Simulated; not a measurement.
# Li: response to strain

Aim: deform Li (equal xx and yy strain of +1 %) and compute stress, forces and field gradients with LAPW, PAW and all-electron datasets made for the crystal.

Program: an electronic-structure code. Level of theory: DFT LDA, scalar-relativistic. These are calculated values, not measurements.

## (1) The system as given

Symmetry: Im-3m, No. 229, cubic system. The conventional cell has a = 3.500 Å, b = 3.500 Å, c = 3.500 Å, α = 90.00°, β = 90.00°, γ = 90.00°. Around Li (site symmetry m-3m) lie 8 Li at 3.03 Å.

Structure file:

```
Li
1.0
    -1.75000    1.75000    1.75000
     1.75000   -1.75000    1.75000
     1.75000    1.75000   -1.75000
Li
1
Direct
  0.00000 0.00000 0.00000
```

## (2) The deformed structure

Space group Im-3m before, I4/mmm after.

## (3) LAPW, all electrons

File input.yaml:

```yaml
crystal:
  lattice:
    - [-1.7675, 1.7675, 1.75]
    - [1.7675, -1.7675, 1.75]
    - [1.7675, 1.7675, -1.75]
  atoms:
    - { symbol: Li, position: [0.0, 0.0, 0.0] }
kpoints:
  mp_grid: { grid: [13, 13, 13] }
  band_path:
    path:
      - [0.0, 0.0, 0.0]
      - [0.0, 0.0, 0.5]
      - [-0.5, 0.5, 0.5]
      - [0.0, 0.0, 0.0]
      - [0.4950740124, 0.4950740124, -0.4950740124]
      - [-0.4950740124, 0.5049259876, 0.4950740124]
      - [-0.5, 0.5, 0.5]
      - [0.0, 0.0, 0.5]
      - [0.25, 0.25, 0.25]
    npoints: 5
scf:
  occupations: { method: fermi_dirac, width: 0.05 }
hamiltonian:
  xc: lda
  pseudopotentials: { kind: all_electron, lapw: { basis_error: 0.00025 } }
output:
  forces: true
  stress: true
  eigenvalues: true
```

Run with:

```
> dft run input.yaml --threads 1 --pin off --max-ram 3072MiB --backend cpu --events-out ev --progress --plain --runs-dir out
```

The program printed, shortened:

```text
LAPW: plane waves up to 4.794 Å⁻¹, error target 2.5e-4 eV per atom; small_component_spin mean_spin; Li in spheres of 1.526 Å, 3 of its electrons in bands, Dirac shells []
[...]
Pseudopotentials: kind: all_electron
Pseudopotential: Li, LAPW, valence charge 3, Koelling and Harmon's equation, gaussian nucleus
Functional definition: SPW92
[...]
Crystal: 1 atoms, lattice volume = 21.868 Å³
Basis set: ecut = 87.54693546676218 eV, 43 PW (Γ), exchange–correlation at level 2
Bands: 6, of which v1, the nominal top of the filled ones, is band 2 counted from 1 (1 counted from 0)
Symmetry: 16 space group operations
Space group: I4/mmm (ITA 139), of the structure as read, at distance tolerance 2.8e-5 Å
k-points: 196 of 2197
[...]
SCF iter   1: F=—  HF=-201.632537 eV  |F-HF|=—  |Δ(HF+E_count)|=         —  Δρ=1.56e-3  dr2=4.91e-4  ethr=1.64e-5  ⟨swp⟩=4.3  Hψ=10303  notcnv=0
[...]
SCF iter   4: F=-201.631612 eV  HF=-201.631612 eV  |F-HF|=1.01e-9  |Δ(HF+E_count)|=   3.38e-7  Δρ=1.49e-6  dr2=4.47e-10  ethr=1.95e-8  ⟨swp⟩=2.0  Hψ=3268  notcnv=0
[...]
NSCF: frozen V_eff on 41 k-points
SCF converged after 4 iterations
Free energy (F): -201.631612 eV
[...]
E sigma→0 (E₀):  -201.629683 eV
Entropy (-TS):   -0.003858 eV (-3.858 meV/atom)
Fermi energy:    0.628102 eV
[...]
--- Forces (eV/Å), atoms counted from 1 ---
  atom   1  Li     0.00000000     0.00000000     0.00000000
[...]
--- Stress (GPa, compression-positive) ---
       -1.692846       0.000000       0.000000
        0.000000      -1.692846       0.000000
        0.000000       0.000000      -1.656879
  P = ⅓ Tr σ = -1.6809 GPa (-16.809 kbar)
--- Band table (eV; the first three rows and the last of 196) ---
  k-point 0: bands = ["-45.1999", "-2.8366", "14.1344", "14.1344", "14.1864", "18.8665"]
[...]
```

Wall time 2.6 s (1 thread of Intel Xeon Platinum 8488C (Sapphire Rapids), shared host); peak memory 0.26 GiB.

Result: pressure -1.68 GPa; no gap.

## (4) PAW with frozen cores

File input.yaml:

```yaml
crystal:
  lattice:
    - [-1.7675, 1.7675, 1.75]
    - [1.7675, -1.7675, 1.75]
    - [1.7675, 1.7675, -1.75]
  atoms:
    - { symbol: Li, position: [0.0, 0.0, 0.0] }
kpoints:
  mp_grid: { grid: [13, 13, 13] }
scf:
  occupations: { method: fermi_dirac, width: 0.05 }
hamiltonian:
  xc: lda
  pseudopotentials: { kind: paw }
output:
  forces: true
  stress: true
  eigenvalues: true
  efg: { contact_densities: true }
  write_density: true
  write_potential: true
  elf: true
  volumetric_format: npy
```

Run with:

```
> dft run input.yaml --threads 1 --pin off --max-ram 3072MiB --backend cpu --events-out ev --progress --plain --runs-dir out
```

The program printed, shortened:

```text
[...]
Pseudopotentials: kind: paw
Pseudopotential: Li, paw, valence charge 3, recommended cutoff 420 eV (normal)
[... 1 set-up line as earlier in the session ...]
[...]
Crystal: 1 atoms, lattice volume = 21.868 Å³
Basis set: ecut = 420 eV, 429 PW (Γ)
Bands: 6, of which v1, the nominal top of the filled ones, is band 2 counted from 1 (1 counted from 0)
[... 2 set-up lines as earlier in the session ...]
k-points: 196 of 2197
[...]
SCF iter   1: F=—  HF=-201.630498 eV  |F-HF|=—  |Δ(HF+E_count)|=         —  Δρ=4.23e-3  dr2=1.04e-3  ethr=1.77e-3  ⟨swp⟩=3.2  Hψ=9009  notcnv=0
[...]
SCF iter   6: F=-201.626209 eV  HF=-201.626209 eV  |F-HF|=8.53e-14  |Δ(HF+E_count)|=  6.25e-13  Δρ=5.06e-9  dr2=2.10e-15  ethr=1.00e-12  ⟨swp⟩=3.0  Hψ=3702  notcnv=0
[...]
SCF converged after 6 iterations
Free energy (F): -201.626209 eV
[...]
E sigma→0 (E₀):  -201.624280 eV
Entropy (-TS):   -0.003859 eV (-3.859 meV/atom)
Fermi energy:    0.731060 eV
[...]
--- Forces (eV/Å), atoms counted from 1 ---
  atom   1  Li     0.00000000     0.00000000    -0.00000000
[...]
--- Stress (GPa, compression-positive) ---
       -1.698566       0.000000       0.000000
        0.000000      -1.698566       0.000000
        0.000000       0.000000      -1.662541
  P = ⅓ Tr σ = -1.6866 GPa (-16.866 kbar)
--- PAW observables at the nuclei: V_zz in 10²¹ V/m², potentials from the cell's mean, atoms counted from 1 ---
  atom   1  Li V_zz =    +0.000137   η = 0.0000   by run symmetry: allowed
            electrostatic potential = -159.674227 V   contact ρ = 91.626346 e/Å³
--- Band table (eV; the first three rows and the last of 196) ---
  k-point 0: bands = ["-45.0644", "-2.7329", "14.2322", "14.2322", "14.2841", "18.9601"]
[...]
```

It took 2 s on 1 thread of Intel Xeon Platinum 8488C (Sapphire Rapids), shared host; peak memory 0.37 GiB.

Result: pressure -1.69 GPa; no gap.

The fields are shown in the conventional cell of this run's space group, carried over from its grid by interpolation.

Density in a lattice plane of the grid's cell (edges 3.54 and 3.50 Å, at 0.000 of the third edge), which holds Li.

Values in e/Å³, 12 rows by 12 columns:
```
4.80 2.33 0.18 0.06 0.05 0.05 0.05 0.05 0.05 0.06 0.18 2.32
0.41 0.19 0.06 0.05 0.05 0.05 0.05 0.05 0.05 0.05 0.07 0.19
0.06 0.06 0.05 0.05 0.05 0.05 0.05 0.05 0.05 0.05 0.05 0.06
0.05 0.05 0.05 0.05 0.05 0.05 0.05 0.05 0.05 0.05 0.05 0.05
0.05 0.05 0.05 0.05 0.05 0.05 0.05 0.05 0.05 0.05 0.05 0.05
0.05 0.05 0.05 0.05 0.05 0.05 0.05 0.05 0.05 0.05 0.05 0.05
0.05 0.05 0.05 0.05 0.05 0.05 0.05 0.05 0.05 0.05 0.05 0.05
0.05 0.05 0.05 0.05 0.05 0.05 0.05 0.05 0.05 0.05 0.05 0.05
0.06 0.06 0.05 0.05 0.05 0.05 0.05 0.05 0.05 0.05 0.05 0.06
0.41 0.19 0.07 0.05 0.05 0.05 0.05 0.05 0.05 0.05 0.06 0.19
4.80 2.32 0.18 0.06 0.05 0.05 0.05 0.05 0.05 0.06 0.18 2.33
9.40 4.74 0.38 0.06 0.05 0.05 0.05 0.05 0.05 0.06 0.38 4.74
```
Columns run along the first of these edges and rows up along the second, over one cell in 12 and 12 even steps from the bottom left corner. Atoms in the plane (fractional): Li at (0.00, 0.00).

ELF in the same plane.

Ten even steps from '0' (0.02) to '9' (1.00):
```
999610002456665420001699
996300013456665431000369
432100024556665542000023
100000134566666543100000
000012345666666654321000
111223455666666655432211
333445566666666666554433
555556666666666666665555
666666666666666666666666
666666666666666666666666
666666666666666666666666
555556666666666666665555
333445566666666666554433
111223455666666655432211
000012345666666654321000
100000134566666543100000
432000024556665542000123
996300013456665431000369
999610002456665420001699
999820002456665420002899
```
Columns run along the first of these edges and rows up along the second, over one cell in 24 and 20 even steps from the bottom left corner. Atoms in the plane (fractional): Li at (0.00, 0.00).

Both are smooth fields of the valence electrons: close to the nuclei they are not physical.

The highest ELF values outside the cores: 0.65 between the atoms, 1.9 Å from Li.

## (5) All-electron PAW on datasets made for the crystal

input.yaml: that of step 4 with these lines changed.

```diff
@@ -13,3 +13,3 @@
   xc: lda
-  pseudopotentials: { kind: paw }
+  pseudopotentials: { kind: all_electron, datasets: crystal }
 output:
@@ -19,5 +19 @@
   efg: { contact_densities: true }
-  write_density: true
-  write_potential: true
-  elf: true
-  volumetric_format: npy
```

Run with:

```
> dft run input.yaml --threads 1 --pin off --max-ram 3072MiB --backend cpu --events-out ev --progress --plain --runs-dir out
```

The program printed, shortened:

```text
[...]
[... 1 set-up line as earlier in the session ...]
Pseudopotential: Li, paw, valence charge 1, recommended cutoff 100 eV (normal), Koelling and Harmon's equation, gaussian nucleus
[... 1 set-up line as earlier in the session ...]
[...]
Crystal: 1 atoms, lattice volume = 21.868 Å³
Basis set: ecut = 100 eV, 55 PW (Γ)
Bands: 5, of which v1, the nominal top of the filled ones, is band 1 counted from 1 (0 counted from 0)
[... 2 set-up lines as earlier in the session ...]
k-points: 196 of 2197
[...]
SCF iter   1: F=—  HF=-201.631302 eV  |F-HF|=—  |Δ(HF+E_count)|=         —  Δρ=2.05e-3  dr2=1.06e-3  ethr=1.02e-4  ⟨swp⟩=3.6  Hψ=6704  notcnv=0
[...]
SCF iter   5: F=-201.631685 eV  HF=-201.631685 eV  |F-HF|=1.17e-10  |Δ(HF+E_count)|=   3.89e-7  Δρ=7.67e-7  dr2=1.23e-10  ethr=4.70e-8  ⟨swp⟩=1.8  Hψ=1132  notcnv=0
[...]
SCF converged after 5 iterations
[...]
Past the cutoffs: a stress includes 0.0000 GPa for waves and charges beyond them, in addition to the slope of what the spheres take
In the spheres:  the bands' charges fall short by 2.9e-7 e at most (sound up to 1e-3)
Fermi energy:    0.628091 eV
[...]
  The terms above E_closure are by the made datasets' own strengths, without shells solved beside the bands.
--- Forces (eV/Å), atoms counted from 1 ---
  atom   1  Li    -0.00000000    -0.00000000     0.00000000
[...]
--- Stress (GPa, compression-positive) ---
       -1.693528       0.000000       0.000000
        0.000000      -1.693528      -0.000000
        0.000000      -0.000000      -1.657564
  P = ⅓ Tr σ = -1.6815 GPa (-16.815 kbar)
--- PAW observables at the nuclei: V_zz in 10²¹ V/m², potentials from the cell's mean, atoms counted from 1 ---
  atom   1  Li V_zz =    +0.000195   η = 0.0000   by run symmetry: allowed
            electrostatic potential = -159.314380 V   contact ρ = 91.632363 e/Å³
--- Band table (eV; the first three rows and the last of 196) ---
  k-point 0: bands = ["-2.8366", "14.1337", "14.1337"]
[...]
```

Run time: 1.9 s. Hardware: 1 thread of Intel Xeon Platinum 8488C (Sapphire Rapids), shared host; peak memory 0.3 GiB.

In short: pressure -1.68 GPa; no gap.

## (6) Stress and forces compared

Stress (GPa, compression positive):

| method | xx | yy | zz | yz | xz | xy |
| --- | --- | --- | --- | --- | --- | --- |
| LAPW | -1.69 | -1.69 | -1.66 | 0.00 | 0.00 | 0.00 |
| PAW | -1.70 | -1.70 | -1.66 | 0.00 | 0.00 | 0.00 |
| crystal datasets | -1.69 | -1.69 | -1.66 | 0.00 | 0.00 | 0.00 |

| method | pressure (GPa) | SCF cycles, all passes |
| --- | --- | --- |
| LAPW | -1.68 | 4 |
| PAW | -1.69 | 6 |
| crystal datasets | -1.68 | 5 |

## (7) Results

| quantity | value |
| --- | --- |
| pressure | LAPW -1.68, PAW -1.69, crystal datasets -1.68 GPa |
| largest shear or deviatoric stress (LAPW) | 0.02 GPa |

**Reading.** The largest part of the stress beyond the pressure is 0.02 GPa in size, in the zz component. No run of the undeformed cell stands beside it, so the pressure holds what the given cell had before the change. PAW: stress within 0.01 GPa of LAPW. Crystal datasets: stress within 0.01 GPa of LAPW.
